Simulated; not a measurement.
# AlN: scans of the energy surface, part 3 of 4

This session takes AlN and sets out to measure how stiffly atom 3 (N) is held and see what random moves of the atoms cost.

DFT PBE, scalar-relativistic, plane waves, PAW. The steps go on from the part before.

**20. A run with other settings**

The input, input.yaml:

```yaml
crystal:
  lattice:
    - [3.1439733491, 0.0334911983, -0.0013425167]
    - [-1.5429824461, 2.6587165701, 0.0201634573]
    - [-0.0021521425, 0.0360812458, 4.9883859485]
  atoms:
    - { symbol: Al, position: [0.3662931337, 0.6682986244, 0.0167827484] }
    - { symbol: Al, position: [0.6552059999, 0.3277825163, 0.4963694839] }
    - { symbol: "N", position: [0.3214853109, 0.720216113, 0.4015791379] }
    - { symbol: "N", position: [0.6570155555, 0.2837027463, 0.8552686298] }
basis:
  ecutwfc: 420
  ecutrho_ratio: 1
kpoints:
  mp_grid: { grid: [12, 12, 6] }
hamiltonian:
  xc: pbe
scf:
  occupations: { method: gaussian, width: 0.05 }
  max_iter: 75
output:
  forces: true
  eigenvalues: true
  stress: true
```

Started as:

```bash
> dft run input.yaml --threads 1 --pin off --max-ram 2560MiB --backend cpu --events-out ev --progress --plain --runs-dir out
```

What it wrote (excerpt; [...] marks lines left out):

```text
Warning: basis.ecutrho_ratio = 1 (ecutrho = 420 eV) is below the records' recommended 1680 eV
settings of this run that can trade accuracy for cost: basis.ecutrho_ratio < 4. Do not mix this run's numbers with those of runs without the same settings; the input reference describes each key
Warning: RAYON_NUM_THREADS=1 ignored (pool sized by the plan → 1); use --threads N
[...]
Pseudopotentials: kind: paw
Pseudopotential: Al, paw, valence charge 3, recommended cutoff 420 eV (normal), Al.paw
[...]
--- Stress (GPa, compression-positive) ---
       -8.426647       1.884526       0.819009
        1.884529      23.250778      -0.027845
        0.818940      -0.027786       9.741207
  P = ⅓ Tr σ = 8.1884 GPa (81.884 kbar)
--- Band table (eV; the first three rows and the last of 436) ---
  k-point 0: bands = ["-8.0852", "-5.7472", "1.0570", "5.6228", "6.3324", "6.9972", "7.2287", "7.4834", "10.9313", "13.8126", "16.9336", "17.8676"]
[...]
settings of this run that can trade accuracy for cost: basis.ecutrho_ratio < 4. Do not mix this run's numbers with those of runs without the same settings; the input reference describes each key
```

Run time: 20 s. Hardware: 1 thread of Arm Neoverse V1, shared host; peak memory 0.5 GiB.

**21. Can this result be trusted?**

This run ends as converged, with warnings (cutoff below recommended). Its log warns: «basis.ecutrho_ratio = 1 (ecutrho = 420 eV) is below the records' recommended 1680 eV»

In the input, basis.ecutrho_ratio is 1. The density grid can't hold the products of the orbitals.

The way back: delete basis.ecutrho_ratio (the default then holds).

```tsv
run	ending	energy change	pressure (GPa)	gap (eV)	force (eV/Å)	cycles	time
step 19	converged	0	9.2	3.37	5.08	6	21 s
altered	converged	-19.2 meV/atom	8.2	3.45	5.14	6	20 s
```

Changing the numerical grids moves the energy by -19.2 meV/atom, and the pressure goes from 9.2 to 8.2 GPa, the gap on the mesh goes from 3.37 to 3.45 eV and the largest force goes from 5.08 to 5.14 eV/Å. The log warns that the cutoff is under what these potentials recommend, so the shift holds truncation error.

**22. rms move = 0.231 Å**

The input, input.yaml:

```yaml
crystal:
  lattice:
    - [3.1205878917, -0.0128490623, -0.2336011711]
    - [-1.5714215603, 2.5696362231, 0.1879439887]
    - [-0.3744780233, 0.1316907661, 4.7843248202]
  atoms:
    - { symbol: Al, position: [0.3121763975, 0.6595738911, -0.0044664828] }
    - { symbol: Al, position: [0.6177494313, 0.2927411578, 0.549662861] }
    - { symbol: "N", position: [0.337890267, 0.7295906138, 0.3427590729] }
    - { symbol: "N", position: [0.7321839041, 0.3180943374, 0.8820445488] }
basis:
  ecutwfc: 420
kpoints:
  mp_grid: { grid: [12, 12, 6] }
hamiltonian:
  xc: pbe
scf:
  occupations: { method: gaussian, width: 0.05 }
output:
  forces: true
  stress: true
  eigenvalues: true
```

Started as:

```bash
> dft run input.yaml --threads 1 --pin off --max-ram 2560MiB --backend cpu --events-out ev --progress --plain --runs-dir out
```

What it wrote (excerpt; [...] marks lines left out):

```text
[...]
SCF converged after 6 iterations
Free energy (F): -1844.494009 eV
[...]
E sigma→0 (E₀):  -1844.494009 eV
Fermi energy:    10.673958 eV
[...]
--- Forces (eV/Å), atoms counted from 1 ---
  atom   1  Al     6.52418029     1.97885541     2.04103861
  atom   2  Al    -0.88397577     1.84963272   -11.50628316
  atom   3  N      0.07120565    -1.64719147     6.29257686
  atom   4  N     -5.71141285    -2.18130689     3.17268572
[...]
--- Stress (GPa, compression-positive) ---
       25.987934      28.935228      24.100726
       28.935292      46.759999      12.956564
       24.100721      12.956501      94.210167
  P = ⅓ Tr σ = 55.6527 GPa (556.527 kbar)
--- Band table (eV; the first three rows and the last of 436) ---
  k-point 0: bands = ["-8.0891", "-4.6814", "1.6087", "5.6179", "6.9828", "7.6814", "8.7563", "9.4558", "11.8920", "15.3438", "17.1805", "19.4774"]
[...]
```

Wall time 21 s (1 thread of Arm Neoverse V1, shared host); peak memory 0.49 GiB.

**23. Changed: mp_grid.grid [10, 10, 5]**

Edit input.yaml of step 22 so:

```diff
@@ -13,3 +13,3 @@
 kpoints:
-  mp_grid: { grid: [12, 12, 6] }
+  mp_grid: { grid: [10, 10, 5] }
 hamiltonian:
@@ -20,3 +20,3 @@
   forces: true
+  eigenvalues: true
   stress: true
-  eigenvalues: true
```

Started as:

```bash
> dft run input.yaml --threads 1 --pin off --max-ram 2560MiB --backend cpu --events-out ev --progress --plain --runs-dir out
```

What it wrote (excerpt; [...] marks lines left out):

```text
Warning: RAYON_NUM_THREADS=1 ignored (pool sized by the plan → 1); use --threads N
[...]
Pseudopotentials: kind: paw
Pseudopotential: Al, paw, valence charge 3, recommended cutoff 420 eV (normal), Al.paw
Pseudopotential: N, paw, valence charge 5, recommended cutoff 420 eV (normal), N.paw
Functional definition: PBE
[...]
Crystal: 4 atoms, lattice volume = 38.015 Å³
[...]
  atom   3  N      0.07125216    -1.64714028     6.29257809
  atom   4  N     -5.71147535    -2.18132844     3.17263806
[...]
--- Stress (GPa, compression-positive) ---
       25.987741      28.934767      24.100786
       28.934831      46.759858      12.956436
       24.100780      12.956373      94.209588
  P = ⅓ Tr σ = 55.6524 GPa (556.524 kbar)
--- Band table (eV; the first three rows and the last of 252) ---
  k-point 0: bands = ["-8.0891", "-4.6814", "1.6087", "5.6179", "6.9828", "7.6814", "8.7563", "9.4559", "11.8920", "15.3438", "17.1806", "19.4774"]
[...]
```

Wall time 12 s (1 thread of Arm Neoverse V1, shared host); peak memory 0.4 GiB.

```tsv
run	ending	energy change	pressure (GPa)	gap (eV)	force (eV/Å)	cycles	time
step 22	converged	0	55.7	2.44	11.69	6	21 s
variant	converged	0.0 meV/atom	55.7	2.44	11.69	6	12 s
```

Changing the k-point mesh leaves the energy as it was (0.0 meV/atom). Cost: 12 s against 21 s.

**24. rms move = 0.043 Å**

The input, input.yaml:

```yaml
crystal:
  lattice:
    - [3.0959063806, 0.0856897599, -0.0945414996]
    - [-1.4737436814, 2.7230335193, 0.0063566353]
    - [-0.1515562345, -0.0757345143, 5.0297663869]
  atoms:
    - { symbol: Al, position: [0.3521559341, 0.673734177, 0.0025493225] }
    - { symbol: Al, position: [0.6743913026, 0.3359076606, 0.5018268051] }
    - { symbol: "N", position: [0.3181283363, 0.6548716273, 0.3872423084] }
    - { symbol: "N", position: [0.655324427, 0.335486535, 0.8783815641] }
basis:
  ecutwfc: 420
kpoints:
  mp_grid: { grid: [12, 12, 6] }
hamiltonian:
  xc: pbe
scf:
  occupations: { method: gaussian, width: 0.05 }
output:
  forces: true
  stress: true
  eigenvalues: true
  write_density: true
  write_potential: true
  elf: true
  volumetric_format: npy
```

Started as:

```bash
> dft run input.yaml --threads 1 --pin off --max-ram 2560MiB --backend cpu --events-out ev --progress --plain --runs-dir out
```

What it wrote:

```text
Warning: RAYON_NUM_THREADS=1 ignored (pool sized by the plan → 1); use --threads N
Engine: dft, aarch64-unknown-linux-gnu
Pseudopotentials: kind: paw
Pseudopotential: Al, paw, valence charge 3, recommended cutoff 420 eV (normal), Al.paw
Pseudopotential: N, paw, valence charge 5, recommended cutoff 420 eV (normal), N.paw
Functional definition: PBE
  parameter kappa = 0.804
  parameter beta = 0.06672455060314922
  exchange = pbe_x(kappa = kappa, mu = beta*pi^2/3)
  correlation = pbe_c(beta = beta)
Crystal: 4 atoms, lattice volume = 42.989 Å³
Basis set: ecut = 420 eV, 845 PW (Γ), exchange–correlation on 48×48×72 points (8 copies of the dense FFT grid, shifted against one another)
Bands: 12, of which v1, the nominal top of the filled ones, is band 8 counted from 1 (7 counted from 0)
Symmetry: 1 space group operations
Space group: P1 (ITA 1), of the structure as read, at distance tolerance 3.5e-5 Å
k-points: 436 of 864 (time reversal used)
Non-local potential: Al, projectors of the file, l = 0: 2, l = 1: 2, l = 2: 1
Non-local potential: N, projectors of the file, l = 0: 2, l = 1: 2, l = 2: 1
PAW form: soft (Blöchl's): semilocal exchange-correlation on the pseudo side does not see the compensation charge
PAW one-centre angular grid: Al, 110 points (default); XC on 64 Gauss nodes
PAW one-centre angular grid: N, 110 points (default); XC on 64 Gauss nodes
Initial density: superposition of atomic densities (neutral atoms: chi_scale 0, normalization atom), corrected by the library's trained network
Initial wavefunctions: pseudopotential atomic-orbital guess
Functional: x = pbe(κ = 0.804, μ = 0.2195149727645171), c = pbe(β = 0.06672455060314922)
SCF iter   1: F=—  HF=-1848.268717 eV  |F-HF|=—  |Δ(HF+E_count)|=         —  Δρ=1.02e-3  dr2=2.24e-4  ethr=1.77e-3  ⟨swp⟩=5.5  Hψ=34101  notcnv=0
preconditioner: auto → none  [insulator: Δε(μ)=3.614 eV  Ē_g=12.800 eV  σ=0.050 eV  W_gap=1.00  n_scr=6 (ndim 8)  ℏωp=22.7 eV  f_vac=0.000  D(μ)=0.00/eV (n_scr^D=0)  ε∞_Penn≈4.1]
SCF iter   2: F=—  HF=-1848.269042 eV  |F-HF|=—  |Δ(HF+E_count)|=   3.25e-4  Δρ=4.75e-4  dr2=3.60e-5  ethr=1.40e-6  ⟨swp⟩=2.5  Hψ=11790  notcnv=0
SCF iter   3: F=—  HF=-1848.269016 eV  |F-HF|=—  |Δ(HF+E_count)|=   2.61e-5  Δρ=8.12e-5  dr2=2.75e-6  ethr=2.25e-7  ⟨swp⟩=2.5  Hψ=9052  notcnv=0
SCF iter   4: F=—  HF=-1848.269018 eV  |F-HF|=—  |Δ(HF+E_count)|=   1.99e-6  Δρ=2.36e-5  dr2=2.76e-7  ethr=1.72e-8  ⟨swp⟩=2.0  Hψ=7835  notcnv=0
iter 5 did not close the SCF: its close was put off for the readings that it lacked (scf_convergence_deferred on its scf_iter line)
SCF iter   5: F=-1848.269018 eV  HF=-1848.269018 eV  |F-HF|=1.03e-8  |Δ(HF+E_count)|=   8.52e-8  Δρ=7.30e-6  dr2=1.09e-8  ethr=1.72e-9  ⟨swp⟩=2.1  Hψ=7611  notcnv=0
SCF iter   6: F=-1848.269018 eV  HF=-1848.269018 eV  |F-HF|=1.85e-10  |Δ(HF+E_count)|=   1.20e-8  Δρ=1.12e-6  dr2=3.16e-10  ethr=6.81e-11  ⟨swp⟩=4.3  Hψ=27234  notcnv=0
SCF 1 converged in 6 iterations: F = -1848.269018 eV  dr2 = 3.16e-10
SCF converged after 6 iterations
Free energy (F): -1848.269018 eV
Harris-Foulkes:  -1848.269018 eV  (|F-HF|=1.85e-10)
Internal energy: -1848.269018 eV  (E = F + TS)
E sigma→0 (E₀):  -1848.269018 eV
Fermi energy:    8.885487 eV
--- Per-component energies (eV) ---
  E_band       = 26.864085
  E_kinetic    = 316.509073
  E_local      = -453.702404  (includes V_loc(G=0)·N_el)
  E_nonlocal   = 110.453267
  E_hartree    = 157.394110
  E_xc         = -202.982781
  E_vxc        = -215.031191  (∫ρ·V_xc dr)
  E_paw        = -1189.954295  (= ΣΔE_a)
  E_vpaw       = -46.153326  (= ΣTr[D̂ρ^β])
  E_aug_tail   = 0.000195  (compensation charges beyond the density's cutoff)
  E_ewald      = -585.986183
  E_smearing   = -0.000000  (= −TS)
  E_closure    = -0.000000  (closes the sum)
  Σ components = -1848.269018   (vs F -1848.269018, Δ=0.00e0)
--- Forces (eV/Å), atoms counted from 1 ---
  atom   1  Al    -1.35495135     0.25185798     0.08176561
  atom   2  Al     0.08801078    -0.63192885     0.11129739
  atom   3  N     -0.10840980     0.80853970    -0.62552495
  atom   4  N      1.37535607    -0.42846497     0.43242286
  max |Σ_I F_I| component: 3.91e-5 eV/Å
--- Stress (GPa, compression-positive) ---
        4.497886     -10.418777       5.039358
      -10.418762      -7.207672       3.423743
        5.039400       3.423731      -0.442281
  P = ⅓ Tr σ = -1.0507 GPa (-10.507 kbar)
--- Band table (eV; the first three rows and the last of 436) ---
  k-point 0: bands = ["-8.1507", "-6.0767", "1.0032", "5.9127", "6.1030", "6.4333", "6.7040", "7.0782", "10.6928", "13.1276", "16.9428", "17.2822"]
  k-point 1: bands = ["-8.0475", "-6.2744", "1.3609", "5.9388", "6.0906", "6.1972", "6.5998", "6.7880", "11.1933", "13.1821", "16.8099", "17.2200"]
  k-point 2: bands = ["-7.7494", "-6.7469", "2.3022", "4.9674", "6.0445", "6.2278", "6.4600", "6.6230", "12.1281", "13.2192", "16.6088", "17.1765"]
  k-point 435: bands = ["-5.8414", "-5.7237", "1.3566", "1.6076", "4.9689", "5.1352", "5.4548", "5.9180", "11.6612", "11.8479", "15.3389", "16.2225"]
```

Wall time 31 s (1 thread of Arm Neoverse V1, shared host); peak memory 0.51 GiB.

Density in a lattice plane of the grid's cell (edges 3.10 and 5.03 Å, at 0.335 of the third edge), which holds Al and N.

Values in e/Å³, 12 rows by 8 columns:
```
0.38 0.18 0.24 0.66 2.13 3.54 3.17 1.19
0.30 0.14 0.20 0.61 2.11 3.51 2.92 1.01
0.18 0.10 0.13 0.33 0.92 1.59 1.20 0.49
0.12 0.09 0.10 0.18 0.36 0.49 0.41 0.24
0.16 0.15 0.16 0.18 0.15 0.11 0.10 0.13
0.30 0.35 0.35 0.30 0.13 0.06 0.07 0.16
0.42 0.55 0.56 0.43 0.21 0.08 0.09 0.25
0.35 0.48 0.47 0.34 0.21 0.12 0.13 0.22
0.20 0.26 0.26 0.19 0.13 0.10 0.10 0.13
0.12 0.15 0.15 0.13 0.11 0.11 0.11 0.11
0.16 0.12 0.13 0.18 0.26 0.33 0.31 0.22
0.29 0.15 0.18 0.39 0.85 1.43 1.24 0.62
```
Columns run along the first of these edges and rows up along the second, over one cell in 8 and 12 even steps from the bottom left corner. Atoms in the plane (fractional): Al at (0.67, 0.50), N at (0.66, 0.88).

ELF in the same plane.

Ten even steps from ' ' (0.02) to '@' (0.87):
```
%%==::::++%%@@@@##****%%@@@@
##==::::**%%@@%%==..--##@@@@
##--..::**%%@@%%==..--##@@%%
++::..::++##@@@@%%##%%@@@@%%
==..  ..--**%%@@@@@@@@@@%%**
::..    ..--**%%@@@@@@@@##++
....    ..::--**##%%##**==::
::::::::::..................
==++++++==--::            ::
##########**==          ..++
%%%%%%%%%%%%++..        ::##
%%%%%%%%%%%%**--      ..==##
##%%%%%%####**==..    ::++##
**######****==--......::--++
==++****++==--....    ....--
::--====--::....          ..
....::::::..................
::........::--====++====--::
==::....::==**##%%%%%%####**
##==....==##@@@@@@%%@@@@@@%%
```
Columns run along the first of these edges and rows up along the second, over one cell in 14 and 20 even steps from the bottom left corner. Atoms in the plane (fractional): Al at (0.67, 0.50), N at (0.66, 0.88).

Both are smooth fields of the valence electrons: close to the nuclei they are not physical.

The highest ELF values outside the cores: 0.89 on the N–Al line, 0.7 Å from N.

(Continued in part 4 of 4.)
